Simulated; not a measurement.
# Ag5Pb2O6: elastic constants

This session takes Ag5Pb2O6 and sets out to find the equilibrium cell, tighten the relaxation for response calculations and compute the elastic constants.

Computed with an electronic-structure code (DFT PBE, scalar-relativistic, plane waves, PAW, unless a step's input says otherwise).

**Measured values to compare with.**

“Non-linear Temperature Dependence of Resistivity in Single Crystalline Ag5Pb2O6”, 2004, arxiv:cond-mat/0409184 reports, for a bulk crystal of Ag5Pb2O6: debye temperature 186 K; lattice constant a 5.9324 ± 0.0003 Å; lattice constant c 6.4105 ± 0.0004 Å.

The runs below are set against these values where they give the same quantity.

## 1. The starting structure

The structure is trigonal, space group P-31m (No. 162). The conventional cell has a = 5.941 Å, b = 5.941 Å, c = 6.435 Å, α = 90.00°, β = 90.00°, γ = 120.00°. Ag (site symmetry 3m) has 3 O at 2.30 Å as nearest neighbours. Ag (site symmetry 2/m) is surrounded by 2 O at 2.12 Å. Pb (site symmetry 32) has 6 O at 2.22 Å as nearest neighbours. O (site symmetry m) is surrounded by 2 Ag at 2.12 to 2.30 Å and 2 Pb at 2.22 Å.

Structure file:

```cif
data_structure
_symmetry_space_group_name_H-M 'P-31m'
_symmetry_Int_Tables_number 162
_cell_length_a 5.9405
_cell_length_b 5.9405
_cell_length_c 6.4349
_cell_angle_alpha 90.000
_cell_angle_beta 90.000
_cell_angle_gamma 120.000
_cell_volume 196.66
loop_
_atom_site_label
_atom_site_type_symbol
_atom_site_symmetry_multiplicity
_atom_site_Wyckoff_symbol
_atom_site_fract_x
_atom_site_fract_y
_atom_site_fract_z
_atom_site_occupancy
Ag1 Ag 2 e 0.00000 0.00000 0.24120 1
Ag2 Ag 3 f 0.50000 0.00000 0.00000 1
Pb1 Pb 2 d 0.66667 0.33333 0.50000 1
O1 O 6 k 0.62085 0.00000 0.68920 1
```

The structure comes from the Crystallography Open Database.

## 2. Quick check of gap, pressure and forces

File input.yaml:

```yaml
crystal:
  lattice:
    - [5.9405, 0.0, 0.0]
    - [-2.97025, 5.1446239112, 0.0]
    - [0.0, 0.0, 6.4349]
  atoms:
    - { symbol: Ag, position: [0.0, 0.0, 0.2412] }
    - { symbol: Ag, position: [0.0, 0.0, 0.7588] }
    - { symbol: Ag, position: [0.5, 0.0, 0.0] }
    - { symbol: Ag, position: [0.0, 0.5, 0.0] }
    - { symbol: Ag, position: [0.5, 0.5, 0.0] }
    - { symbol: Pb, position: [0.6666666667, 0.3333333333, 0.5] }
    - { symbol: Pb, position: [0.3333333333, 0.6666666667, 0.5] }
    - { symbol: O, position: [0.62085, 0.0, 0.6892] }
    - { symbol: O, position: [0.0, 0.62085, 0.6892] }
    - { symbol: O, position: [0.37915, 0.37915, 0.6892] }
    - { symbol: O, position: [0.0, 0.37915, 0.3108] }
    - { symbol: O, position: [0.37915, 0.0, 0.3108] }
    - { symbol: O, position: [0.62085, 0.62085, 0.3108] }
basis:
  ecutwfc: 420
kpoints:
  mp_grid: { grid: [6, 6, 4] }
hamiltonian:
  xc: pbe
scf:
  occupations: { method: gaussian, width: 0.1 }
output:
  forces: true
  stress: true
  eigenvalues: true
```

On the command line:

```sh
$ dft run input.yaml --threads 4 --pin off --max-ram 10240MiB --backend cpu --events-out ev --progress --plain --runs-dir out
```

Log (excerpt; [...] marks lines left out):

```text
[...]
SCF converged after 7 iterations
Free energy (F): -65161.182389 eV
[...]
E sigma→0 (E₀):  -65161.179512 eV
Entropy (-TS):   -0.005753 eV (-0.443 meV/atom)
Fermi energy:    12.092016 eV
[...]
--- Forces (eV/Å), atoms counted from 1 ---
  atom   1  Ag    -0.00000000     0.00000000    -0.21629466
  atom   2  Ag     0.00000000     0.00000000     0.21629466
  atom   3  Ag     0.00000000    -0.00000000     0.00000000
  atom   4  Ag     0.00000000    -0.00000000     0.00000000
  atom   5  Ag     0.00000000     0.00000000     0.00000000
  atom   6  Pb    -0.00000000     0.00000000     0.00000000
  atom   7  Pb     0.00000000    -0.00000000     0.00000000
  atom   8  O      0.16550466     0.00000000     0.32467459
[...]
--- Stress (GPa, compression-positive) ---
        5.675602      -0.000000      -0.000000
       -0.000000       5.675602      -0.000000
       -0.000000      -0.000000       5.439309
  P = ⅓ Tr σ = 5.5968 GPa (55.968 kbar)
--- Band table (eV; the first three rows and the last of 24) ---
[...]
```

Run time: 5.5 s. Hardware: 4 threads of Arm Neoverse V2, shared host; peak memory 0.86 GiB.

From the probe: pressure 5.6 GPa, largest force 0.36 eV/Å, gap on this mesh none (metal). The gap decides the next run's mesh: 9×9×6 points.

## 3. The relaxation

Edit input.yaml of step 2 so:

```diff
@@ -22,3 +22,3 @@
 kpoints:
-  mp_grid: { grid: [6, 6, 4] }
+  mp_grid: { grid: [9, 9, 6] }
 hamiltonian:
@@ -31 +31,10 @@
   eigenvalues: true
+  write_density: true
+  write_potential: true
+  elf: true
+  volumetric_format: npy
+relax:
+  adjacent_minimum: "off"
+  f_tol: 0.005
+  max_steps: 80
+  cell: { stress_tol: 0.05 }
```

On the command line:

```sh
$ dft run input.yaml --threads 4 --pin off --max-ram 10240MiB --backend cpu --events-out ev --progress --plain --runs-dir out
```

Log:

```text
Warning: RAYON_NUM_THREADS=4 ignored (pool sized by the plan → 4); use --threads N
Engine: dft, aarch64-unknown-linux-gnu
Pseudopotentials: kind: paw
Pseudopotential: Ag, paw, valence charge 19, recommended cutoff 420 eV (normal), Ag.paw
Pseudopotential: Pb, paw, valence charge 14, recommended cutoff 420 eV (normal), Pb.paw
Pseudopotential: O, paw, valence charge 6, recommended cutoff 420 eV (normal), O.paw
Functional definition: PBE
  parameter kappa = 0.804
  parameter beta = 0.06672455060314922
  exchange = pbe_x(kappa = kappa, mu = beta*pi^2/3)
  correlation = pbe_c(beta = beta)
Crystal: 13 atoms, lattice volume = 196.661 Å³
Basis set: ecut = 420 eV, 3861 PW (Γ), exchange–correlation on 80×80×90 points (8 copies of the dense FFT grid, shifted against one another)
Bands: 96, of which v1, the nominal top of the filled ones, is band 80 counted from 1 (79 counted from 0)
Symmetry: 12 space group operations
Space group: P-31m (ITA 162), of the structure as read, at distance tolerance 5.8e-5 Å
k-points: 62 of 486
Non-local potential: Ag, projectors of the file, l = 0: 3, l = 1: 2, l = 2: 2, l = 3: 1
Non-local potential: Pb, projectors of the file, l = 0: 2, l = 1: 2, l = 2: 2, l = 3: 2
Non-local potential: O, projectors of the file, l = 0: 2, l = 1: 2, l = 2: 1
PAW form: soft (Blöchl's): semilocal exchange-correlation on the pseudo side does not see the compensation charge
PAW one-centre angular grid: Ag, 590 points (default); XC on 64 Gauss nodes
PAW one-centre angular grid: Pb, 590 points (default); XC on 64 Gauss nodes
PAW one-centre angular grid: O, 110 points (default); XC on 64 Gauss nodes
Initial density: superposition of atomic densities (neutral atoms: chi_scale 0, normalization atom), corrected by the library's trained network
Initial wavefunctions: pseudopotential atomic-orbital guess
Functional: x = pbe(κ = 0.804, μ = 0.2195149727645171), c = pbe(β = 0.06672455060314922)
SCF iter   1: F=—  HF=-65161.183161 eV  |F-HF|=—  |Δ(HF+E_count)|=         —  Δρ=3.06e-3  dr2=2.23e-2  ethr=1.77e-3  ⟨swp⟩=6.0  Hψ=22290  notcnv=0  defer=16
preconditioner: auto → LDOS  [metal: Δε(μ)=0.039 eV  Ē_g=12.587 eV  σ=0.100 eV  W_gap=0.22  n_scr=70 (ndim 8)  ℏωp=28.9 eV  f_vac=0.011  D(μ)=1.18/eV (n_scr^D=2)  β→1.0]
SCF iter   2: F=—  HF=-65161.189546 eV  |F-HF|=—  |Δ(HF+E_count)|=   6.39e-3  Δρ=2.83e-3  dr2=2.92e-2  ethr=1.41e-5  ⟨swp⟩=2.1  Hψ=11193  notcnv=0  defer=111
preconditioner: auto → Kerker (q_TF=auto, 2.633 Å⁻¹)  [metal: Δε(μ)=0.036 eV  Ē_g=12.604 eV  σ=0.100 eV  W_gap=0.20  n_scr=70 (ndim 8)  ℏωp=28.9 eV  f_vac=0.006  D(μ)=1.15/eV (n_scr^D=2)  β→0.5]
SCF iter   3: F=—  HF=-65161.181089 eV  |F-HF|=—  |Δ(HF+E_count)|=   8.46e-3  Δρ=6.33e-4  dr2=3.95e-4  ethr=1.41e-5  ⟨swp⟩=2.0  Hψ=7994  notcnv=0  defer=111
SCF iter   4: F=—  HF=-65161.181259 eV  |F-HF|=—  |Δ(HF+E_count)|=   1.70e-4  Δρ=1.53e-4  dr2=4.39e-5  ethr=2.48e-7  ⟨swp⟩=2.5  Hψ=10143  notcnv=0  defer=111
SCF iter   5: F=—  HF=-65161.181257 eV  |F-HF|=—  |Δ(HF+E_count)|=   1.75e-6  Δρ=6.22e-5  dr2=8.76e-6  ethr=2.76e-8  ⟨swp⟩=2.0  Hψ=7839  notcnv=0  defer=111
SCF iter   6: F=—  HF=-65161.181263 eV  |F-HF|=—  |Δ(HF+E_count)|=   5.89e-6  Δρ=1.59e-5  dr2=5.86e-7  ethr=5.51e-9  ⟨swp⟩=2.0  Hψ=8926  notcnv=0  defer=111
SCF iter   7: F=—  HF=-65161.181263 eV  |F-HF|=—  |Δ(HF+E_count)|=   2.85e-7  Δρ=5.76e-6  dr2=1.10e-7  ethr=6.29e-11  ⟨swp⟩=15.7  Hψ=48796  notcnv=0
SCF iter   8: F=-65161.181263 eV  HF=-65161.181263 eV  |F-HF|=8.67e-9  |Δ(HF+E_count)|=   8.64e-9  Δρ=1.83e-6  dr2=1.47e-8  ethr=6.29e-11  ⟨swp⟩=8.6  Hψ=35833  notcnv=0
SCF 1 converged in 8 iterations: F = -65161.181263 eV  dr2 = 1.47e-8
relax step   1: F+E_penalty+E_count = -65161.18126345 eV  Δ(F+E_penalty+E_count) = +0.000e0 eV  max|allowed force component| = 3.272e-1 eV/Å  Δτ_max = 0.0000 Å  P = +5.602 GPa  Ω = 196.661 Å³  (8 SCF iters, dr2 threshold 1.00e-7 eV, accepted)
[... from here on, the SCF cycles and remarks between the steps are left out ...]
relax step   2: F+E_penalty+E_count = -65161.35320428 eV  Δ(F+E_penalty+E_count) = -1.719e-1 eV  max|allowed force component| = 3.546e-2 eV/Å  Δτ_max = 0.0590 Å  P = -0.852 GPa  Ω = 207.870 Å³  energy of the carried Pulay correction = -2.730e-2 eV  (6 SCF iters, dr2 threshold 1.30e-6 eV, accepted)
relax step   3: F+E_penalty+E_count = -65161.36355263 eV  Δ(F+E_penalty+E_count) = -1.035e-2 eV  max|allowed force component| = 2.394e-2 eV/Å  Δτ_max = 0.0242 Å  P = -0.141 GPa  Ω = 206.284 Å³  energy of the carried Pulay correction = -2.353e-2 eV  (6 SCF iters, dr2 threshold 1.30e-6 eV, accepted)
relax step   4: F+E_penalty+E_count = -65161.36452448 eV  Δ(F+E_penalty+E_count) = -9.718e-4 eV  max|allowed force component| = 7.466e-3 eV/Å  Δτ_max = 0.0035 Å  P = +0.001 GPa  Ω = 205.981 Å³  energy of the carried Pulay correction = -2.280e-2 eV  (5 SCF iters, dr2 threshold 1.34e-7 eV, accepted)
relax step   5: F+E_penalty+E_count = -65161.36453355 eV  Δ(F+E_penalty+E_count) = -9.073e-6 eV  max|allowed force component| = 4.255e-3 eV/Å  Δτ_max = 0.0012 Å  P = +0.009 GPa  Ω = 206.003 Å³  energy of the carried Pulay correction = -2.285e-2 eV  (5 SCF iters, dr2 threshold 1.44e-8 eV, accepted)
relax step   6: F+E_penalty+E_count = -65161.39313448 eV  Δ(F+E_penalty+E_count) = -2.860e-2 eV  max|allowed force component| = 4.416e-3 eV/Å  Δτ_max = 0.0000 Å  P = +0.211 GPa  Ω = 206.003 Å³  stress off target by 2.42e-1 GPa  SCF on the basis re-selected at this cell (its energy is not comparable with the rows above)  (7 SCF iters)
relax step   7: F+E_penalty+E_count = -65161.39203639 eV  Δ(F+E_penalty+E_count) = +1.098e-3 eV  max|allowed force component| = 9.688e-3 eV/Å  Δτ_max = 0.0022 Å  P = -0.040 GPa  Ω = 206.583 Å³  energy of the carried Pulay correction = -1.388e-3 eV  (5 SCF iters, dr2 threshold 1.47e-7 eV, accepted)
relax step   8: F+E_penalty+E_count = -65161.39226598 eV  Δ(F+E_penalty+E_count) = -2.296e-4 eV  max|allowed force component| = 1.487e-3 eV/Å  Δτ_max = 0.0057 Å  P = -0.003 GPa  Ω = 206.540 Å³  energy of the carried Pulay correction = -1.289e-3 eV  (6 SCF iters, dr2 threshold 1.41e-8 eV, accepted)
relax step   9: F+E_penalty+E_count = -65161.39364513 eV  Δ(F+E_penalty+E_count) = -1.379e-3 eV  max|allowed force component| = 1.471e-3 eV/Å  Δτ_max = 0.0000 Å  P = +0.001 GPa  Ω = 206.540 Å³  stress off target by 2.05e-3 GPa  SCF on the basis re-selected at this cell (its energy is not comparable with the rows above)  (5 SCF iters)
basis re-selected at this cell: Δ(F+E_penalty+E_count) = -1.379e-3 eV, ΔP = +0.004 GPa vs the last step (what re-selecting the basis moved, of the pressure what is left beyond the Pulay correction that the steps carried, after the strain that the cell walked since its last selection, with what the two solves' SCF thresholds leave and, on support functions, any second-order correction that the steps lacked; it is no measure of the basis error at this ecutwfc). This SCF's stress stands 2.05e-3 GPa from its target on what of the cell is left free (relax.cell.stress_tol is 5.00e-2 GPa) and its largest allowed force component is 1.47e-3 eV/Å (relax.f_tol is 5.00e-3 eV/Å): within both
SCF converged after 5 iterations
Free energy (F): -65161.393645 eV
Harris-Foulkes:  -65161.393645 eV  (|F-HF|=1.75e-10)
Internal energy: -65161.386625 eV  (E = F + TS)
E sigma→0 (E₀):  -65161.390135 eV
Entropy (-TS):   -0.007020 eV (-0.540 meV/atom)
Fermi energy:    11.052104 eV
--- Per-component energies (eV) ---
  E_band       = -1656.018045
  E_kinetic    = 4253.283569
  E_local      = -17663.384798  (includes V_loc(G=0)·N_el)
  E_nonlocal   = 1406.196751
  E_hartree    = 7652.012288
  E_xc         = -1793.548470
  E_vxc        = -1985.130506  (∫ρ·V_xc dr)
  E_paw        = -41288.439823  (= ΣΔE_a)
  E_vpaw       = -2971.023708  (= ΣTr[D̂ρ^β])
  E_aug_tail   = 0.015614  (compensation charges beyond the density's cutoff)
  E_ewald      = -17727.521757
  E_smearing   = -0.007020  (= −TS)
  E_closure    = -0.000000  (closes the sum)
  Σ components = -65161.393645   (vs F -65161.393645, Δ=0.00e0)
--- Forces (eV/Å), atoms counted from 1 ---
  atom   1  Ag    -0.00000000     0.00000000     0.00057193
  atom   2  Ag     0.00000000     0.00000000    -0.00057193
  atom   3  Ag     0.00000000     0.00000000    -0.00000000
  atom   4  Ag    -0.00000000    -0.00000000     0.00000000
  atom   5  Ag     0.00000000     0.00000000     0.00000000
  atom   6  Pb    -0.00000000    -0.00000000    -0.00000000
  atom   7  Pb    -0.00000000     0.00000000     0.00000000
  atom   8  O     -0.00091127     0.00000000    -0.00147065
  atom   9  O      0.00045563    -0.00078918    -0.00147065
  atom  10  O      0.00045563     0.00078918    -0.00147065
  atom  11  O     -0.00045563     0.00078918     0.00147065
  atom  12  O      0.00091127    -0.00000000     0.00147065
  atom  13  O     -0.00045563    -0.00078918     0.00147065
  max |Σ_I F_I| component: 1.17e-17 eV/Å
--- Stress (GPa, compression-positive) ---
        0.002053       0.000000      -0.000000
        0.000000       0.002053      -0.000000
       -0.000000      -0.000000      -0.001593
  P = ⅓ Tr σ = 0.0008 GPa (0.008 kbar)
--- Band table (eV; the first three rows and the last of 62) ---
  k-point 0: bands = ["-80.2598", "-80.2556", "-80.2556", "-79.5888", "-79.5868", "-43.7996", "-43.7803", "-43.7803", "-43.7749", "-43.7462", "-43.7462", "-43.7127", "-43.7127", "-43.7041", "-43.2016", "-43.1678", "-43.0619", "-43.0619", "-43.0592", "-43.0592", "-7.8634", "-7.5962", "-7.5962", "-7.4403", "-7.4403", "-6.9837", "-5.5119", "-5.4516", "-5.4516", "-5.4175", "-5.4175", "-5.3847", "-5.1376", "-5.1376", "-4.4497", "-4.4497", "2.3546", "2.9860", "5.1135", "5.1135", "5.2323", "5.7754", "6.1097", "6.1169", "6.1169", "6.3782", "6.3782", "6.3961", "6.3961", "6.9570", "7.0161", "7.0758", "7.0758", "7.2487", "7.2487", "7.5084", "7.5383", "7.5383", "7.6875", "7.6875", "7.7591", "7.8050", "7.8794", "7.8794", "8.0161", "8.1777", "8.1777", "8.4874", "8.5487", "8.5487", "8.7260", "8.7260", "9.1455", "9.2196", "9.2422", "9.2422", "9.7891", "9.7891", "10.1363", "10.1363", "11.7208", "13.3614", "13.5951", "14.0135", "15.2056", "15.2056", "15.4495", "15.5927", "16.4027", "16.4027", "17.5987", "17.9190", "17.9190", "18.4167", "18.4167", "18.7589"]
[... 3 lines left out ...]
--- Relaxed structure (7 steps of the walk, 7 accepted, 2 SCFs on fresh bases) ---
  F+E_penalty+E_count = -65161.39364513 eV   max|allowed force component| = 1.471e-3 eV/Å   (the final SCF, on the basis selected at the relaxed cell)
  cell:  # Å, volume = 206.5398 Å³
    - [6.055006205623117, 0.0, -1.4034055607832646e-32]
    - [-3.0275031028115587, 5.2437891941420425, 7.244202545495885e-33]
    - [-1.520204434486652e-32, 2.841503615862901e-34, 6.504950350000302]
  atoms:
    - { symbol: Ag, position: [-3.509812604756265e-21, -5.989724349561567e-34, 0.22860842009835375] }
    - { symbol: Ag, position: [-3.509812604747662e-21, 9.982873915935946e-34, 0.7713915799016465] }
    - { symbol: Ag, position: [0.5, 3.462809389590281e-34, 1.7594014958681701e-19] }
    - { symbol: Ag, position: [4.369584654887235e-52, 0.5, 1.7594014958681713e-19] }
    - { symbol: Ag, position: [0.5, 0.5, 1.7594014958681776e-19] }
    - { symbol: Pb, position: [0.6666666666666667, 0.3333333333333333, 0.5000000000000001] }
    - { symbol: Pb, position: [0.3333333333333333, 0.6666666666666667, 0.5000000000000001] }
    - { symbol: O, position: [0.6233984500622691, 7.799120246824986e-37, 0.6931986641540498] }
    - { symbol: O, position: [1.7216026317979288e-33, 0.6233984500622691, 0.6931986641540498] }
    - { symbol: O, position: [0.376601549937731, 0.37660154993773093, 0.6931986641540498] }
    - { symbol: O, position: [-2.7755575615628914e-17, 0.37660154993773093, 0.30680133584595054] }
    - { symbol: O, position: [0.376601549937731, 8.742813796690776e-34, 0.30680133584595054] }
    - { symbol: O, position: [0.6233984500622691, 0.6233984500622691, 0.30680133584595054] }
```

It took 3.1 min on 4 threads of Arm Neoverse V2, shared host; peak memory 1.3 GiB.

Step by step:

| step | E - E(step 1) (eV/cell) | largest force component (eV/Å) | pressure (GPa) | volume (Å³) |
| --- | --- | --- | --- | --- |
| 1 | 0.0000 | 0.3272 | 5.60 | 196.66 |
| 2 | -0.1719 | 0.0355 | -0.85 | 207.87 |
| 3 | -0.1823 | 0.0239 | -0.14 | 206.28 |
| 4 | -0.1833 | 0.0075 | 0.00 | 205.98 |
| 5 | -0.1833 | 0.0043 | 0.01 | 206.00 |
| 6 | -0.2119 | 0.0044 | 0.21 | 206.00 |
| 7 | -0.2108 | 0.0097 | -0.04 | 206.58 |
| 8 | -0.2110 | 0.0015 | 0.00 | 206.54 |
| 9 | -0.2124 | 0.0015 | 0.00 | 206.54 |

Step 1 is the start. Steps 6, 9 each repeat the geometry before them on a plane-wave basis chosen anew, so the energy can jump there without any move.

|  | before | after | change |
| --- | --- | --- | --- |
| a (Å) | 5.941 | 6.055 | +1.9 % |
| b (Å) | 5.941 | 6.055 | +1.9 % |
| c (Å) | 6.435 | 6.505 | +1.1 % |
| volume (Å³/atom) | 15.13 | 15.89 | +5.0 % |
| shortest distance (Å) | 2.125 | 2.131 | +0.3 % |
| space group (0.01 Å) | P-31m | P-31m | same |

The run keeps the 12 symmetry operations of the start, so it could not have lowered the symmetry.

Density in a lattice plane of the grid's cell (edges 6.06 and 6.50 Å, at 0.000 of the third edge), which holds Ag and O.

Ten even steps from '0' (0.03 e/Å³) to '9' (20.41 e/Å³):
```
0000000002565200000000
0000000000121000000000
4310000000000000000013
8630000000000000000036
9730000000000121000037
4310000000001332000013
1000000000001221000000
0000000000000000000000
0000000000000000000000
0000000000000000000000
0000000000000000000000
0000000000000000000000
1000000122100000000000
4310000233100000000013
9730000121000000000037
8630000000000000000036
4310000000000000000013
0000000000121000000000
0000000002565200000000
0000000003797300000000
```
Columns run along the first of these edges and rows up along the second, over one cell in 22 and 20 even steps from the bottom left corner. Atoms in the plane (fractional): Ag at (1.00, 0.23), Ag at (1.00, 0.77), Ag at (0.50, 0.00), O at (0.62, 0.69), O at (0.38, 0.31).

ELF in the same plane.

Values, 12 rows by 12 columns:
```
0.33 0.26 0.14 0.10 0.24 0.48 0.59 0.41 0.15 0.08 0.11 0.25
0.67 0.53 0.25 0.09 0.11 0.15 0.16 0.33 0.45 0.19 0.17 0.53
0.82 0.60 0.28 0.09 0.04 0.16 0.68 0.77 0.76 0.60 0.17 0.61
0.51 0.41 0.18 0.06 0.03 0.20 0.75 0.62 0.67 0.75 0.11 0.39
0.20 0.16 0.07 0.02 0.02 0.07 0.37 0.72 0.75 0.49 0.09 0.15
0.06 0.05 0.03 0.07 0.16 0.12 0.07 0.12 0.16 0.07 0.03 0.05
0.20 0.15 0.09 0.49 0.75 0.72 0.37 0.07 0.02 0.02 0.07 0.16
0.51 0.39 0.11 0.75 0.67 0.62 0.75 0.20 0.03 0.06 0.18 0.41
0.82 0.61 0.17 0.60 0.76 0.77 0.68 0.16 0.04 0.09 0.28 0.60
0.67 0.53 0.17 0.19 0.45 0.33 0.16 0.15 0.11 0.09 0.25 0.53
0.33 0.25 0.11 0.08 0.15 0.41 0.59 0.48 0.24 0.10 0.14 0.26
0.12 0.11 0.09 0.12 0.30 0.61 0.85 0.61 0.30 0.12 0.09 0.11
```
Columns run along the first of these edges and rows up along the second, over one cell in 12 and 12 even steps from the bottom left corner. Atoms in the plane (fractional): Ag at (1.00, 0.23), Ag at (1.00, 0.77), Ag at (0.50, 0.00), O at (0.62, 0.69), O at (0.38, 0.31).

Both are smooth fields of the valence electrons: close to the nuclei they are not physical.

The highest ELF values outside the cores: 0.85 in the shell around O, 0.6 Å from O.

(Part 1 of 3 ends here.)
